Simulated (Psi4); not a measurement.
# BrF (bromine fluoride): B3LYP/cc-pVTZ

What is the vertical ionisation energy of BrF (bromine fluoride) at B3LYP/cc-pVTZ? 

The results are computed with Psi4 1.11.

2 further runs of the same task are left out: 2 that didn't finish.

**What was measured.**

NIST CCCBDB quotes, for the gas: dipole moment 1.42 D.

The runs below are set against these values where they give the same quantity.

## (1) The system as given

BrF has 2 atoms, charge 0, and is taken as a singlet. SMILES: `FBr`. Geometry: relaxed at PBE0-D4/def2-TZVP.

Bond lengths: F1–Br2 1.754 Å.

## (2) Energy and gradient at B3LYP/cc-pVTZ

run.py reads:

```python
import numpy as np
from ase.calculators.psi4 import Psi4
from ase import Atoms

atoms = Atoms(['F', 'Br'], positions=[
    [0.000000, 0.000000, 0.023210],
    [0.000000, 0.000000, 1.776730],
])
calc = Psi4(atoms=atoms, method='b3lyp', basis='cc-pVTZ', memory='2200MB', num_threads=1, charge=0, multiplicity=1, label='psi4-calc')
calc.psi4.set_options({'puream': True, 'e_convergence': 1e-09, 'd_convergence': 1e-08, 'scf_type': 'pk', 'dft_radial_points': 99, 'dft_spherical_points': 590})
atoms.calc = calc

forces = atoms.get_forces()
print(f'energy: {atoms.get_potential_energy():.6f} eV')
print('forces / eV A^-1')
print(np.round(forces, 5))
```

Launch:

```
$ python run.py
```

psi4-calc.dat:

```text
[...]
  Running in c1 symmetry.
[...]
  Nuclear repulsion =   95.060690132447888
[...]
  Multiplicity = 1
[...]
  Nalpha       = 22
  Nbeta        = 22
[...]
    Number of basis functions: 73
[...]
   @RKS iter   1: -2673.84012358576365   -1.40469e+00   1.50324e-02 DIIS/ADIIS
[...]
   @RKS iter  10: -2674.04755151289555    9.09495e-13   5.37720e-10 DIIS
[...]
    Orbital Energies [Eh]
    ---------------------
    Doubly Occupied:
       1A   -482.933662     2A    -62.579830     3A    -56.398370
       4A    -56.391418     5A    -56.391418     6A    -24.715275
       7A     -8.768016     8A     -6.603963     9A     -6.581439
      10A     -6.581439    11A     -2.717632    12A     -2.711289
      13A     -2.711289    14A     -2.693401    15A     -2.693401
      16A     -1.214863    17A     -0.798304    18A     -0.512119
      19A     -0.467577    20A     -0.467577    21A     -0.313535
      22A     -0.313535
[...]
  @RKS Final Energy: -2674.04755151289555
   => Energetics <=
    Nuclear Repulsion Energy =             95.0606901324478883
    One-Electron Energy =               -3909.5493044306113006
    Two-Electron Energy =                1222.3021346357459151
    DFT Exchange-Correlation Energy =     -81.8610718504780408
    Empirical Dispersion Energy =           0.0000000000000000
    VV10 Nonlocal Energy =                  0.0000000000000000
    Total Energy =                      -2674.0475515128955522
[...]
 Multipole Moments:
 ------------------------------------------------------------------------------------
     Multipole            Electronic (a.u.)      Nuclear  (a.u.)        Total (a.u.)
 ------------------------------------------------------------------------------------
 L = 1.  Multiply by 2.5417464519 to convert [e a0] to [Debye]
 Dipole X            :         -0.0000000            0.0000000           -0.0000000
 Dipole Y            :         -0.0000000            0.0000000           -0.0000000
 Dipole Z            :          2.0754154           -1.5337389            0.5416765
 Magnitude           :                                                    0.5416765
[...]
  -Total Gradient:
     Atom            X                  Y                   Z
    ------   -----------------  -----------------  -----------------
       1        0.000000000000    -0.000000000000     0.010681349070
       2        0.000000000003    -0.000000000000    -0.010673117340
[...]
```

Standard output:

```text
energy: -72764.540172 eV
forces / eV A^-1
[[-0.       0.      -0.54926]
 [-0.       0.       0.54883]]
```

Run time: 1.9 min. Hardware: 1 thread of Intel Xeon at 2.50GHz (Skylake/Cascade Lake), shared host; peak memory 1.3 GiB.

## (3) The doublet cation at the same level

job.dat reads:

```
memory 2200 MB

molecule {
  1 2
  F      0.000000     0.000000     0.023210
  Br     0.000000     0.000000     1.776730
  symmetry c1
}

set {
  basis                cc-pVTZ
  reference            uks
  puream               true
  e_convergence        1e-09
  d_convergence        1e-08
  scf_type             pk
  dft_radial_points    99
  dft_spherical_points 590
  maxiter              100
}

energy_value, wavefunction = gradient("b3lyp", return_wfn=True)
oeprop(wavefunction, "MAYER_INDICES", "MULLIKEN_CHARGES", "DIPOLE", title="B3LYP")
```

Launch:

```
$ psi4 -i job.dat -o job.out -n 1
```

job.out, cut to the lines that bear on the results:

```text
[...]
  Running in c1 symmetry.
[...]
  Nuclear repulsion =   95.060690132447888
[...]
  Multiplicity = 2
[...]
  Nalpha       = 22
  Nbeta        = 21
[...]
    Number of basis functions: 73
[...]
   @UKS iter   1: -2673.46948685372809   -1.03406e+00   1.33913e-02 DIIS/ADIIS
[...]
   @UKS iter  12: -2673.61276332124771   -2.59206e-11   7.74082e-09 DIIS
[...]
   @S^2 Observed:                7.525757827E-01
[...]
  @UKS Final Energy: -2673.61276332124771
   => Energetics <=
    Nuclear Repulsion Energy =             95.0606901324478883
    One-Electron Energy =               -3893.3699389605185388
    Two-Electron Energy =                1206.2519446462285941
    DFT Exchange-Correlation Energy =     -81.5554591394050448
    Empirical Dispersion Energy =           0.0000000000000000
    VV10 Nonlocal Energy =                  0.0000000000000000
    Total Energy =                      -2673.6127633212477122
[...]
  -Total Gradient:
     Atom            X                  Y                   Z
    ------   -----------------  -----------------  -----------------
       1        0.000000000000    -0.000000000000    -0.036105826009
       2        0.000000000001    -0.000000000002     0.036114037479
[...]
 Multipole Moments:
 ------------------------------------------------------------------------------------
     Multipole            Electronic (a.u.)      Nuclear  (a.u.)        Total (a.u.)
 ------------------------------------------------------------------------------------
 L = 1.  Multiply by 2.5417464519 to convert [e a0] to [Debye]
 Dipole X            :          0.0000000            0.0000000            0.0000000
 Dipole Y            :         -0.0000000            0.0000000           -0.0000000
 Dipole Z            :          2.1685548           -1.5337389            0.6348159
 Magnitude           :                                                    0.6348159
[...]
  Mulliken Charges: (a.u.)
   Center  Symbol    Alpha    Beta     Spin     Total
       1     F     4.60434  4.44165  0.16270 -0.04599
       2    BR    17.39566 16.55835  0.83730  1.04599
   Total alpha = 22.00000, Total beta = 21.00000, Total charge =  1.00000
  Mayer Bond Indices:
  Total Bond Index:
  Irrep: 1 Size: 2 x 2
                 1                   2
[...]
```

Wall time 2.2 min (1 thread of Intel Xeon at 2.50GHz (Skylake/Cascade Lake), shared host); peak memory 1.3 GiB.

## (4) What came out

At B3LYP/cc-pVTZ:

| quantity | value |
| --- | --- |
| singlet BrF: total energy | -2674.04755 Eh |
| singlet BrF: dipole moment | 1.38 D |
| singlet BrF: HOMO energy | -8.53 eV |
| singlet BrF: LUMO energy | -3.56 eV |
| singlet BrF: HOMO–LUMO gap | 4.97 eV |
| singlet BrF: largest force on an atom | 0.549 eV/Å |
| doublet cation: total energy | -2673.61276 Eh |
| doublet cation: HOMO energy (highest over α and β) | -17.28 eV |
| doublet cation: LUMO energy (lowest over α and β) | -15.16 eV |
| doublet cation: ⟨S²⟩ | 0.753 |
| doublet cation: largest force on an atom | 1.857 eV/Å |
| vertical ionisation energy (to the doublet cation) | 11.831 eV |

In words: Removing an electron at fixed nuclei costs 11.83 eV (1142 kJ/mol). The largest force (singlet BrF) is 0.55 eV/Å: the shape isn't a stationary point for this species at this level. The negative HOMO energy of the first species, 8.53 eV, lies 3.30 eV below that difference. At B3LYP/cc-pVTZ: Experiment gives 1.42 D for the dipole moment (NIST CCCBDB), so the computed value is 0.04 D (3 %) too low.
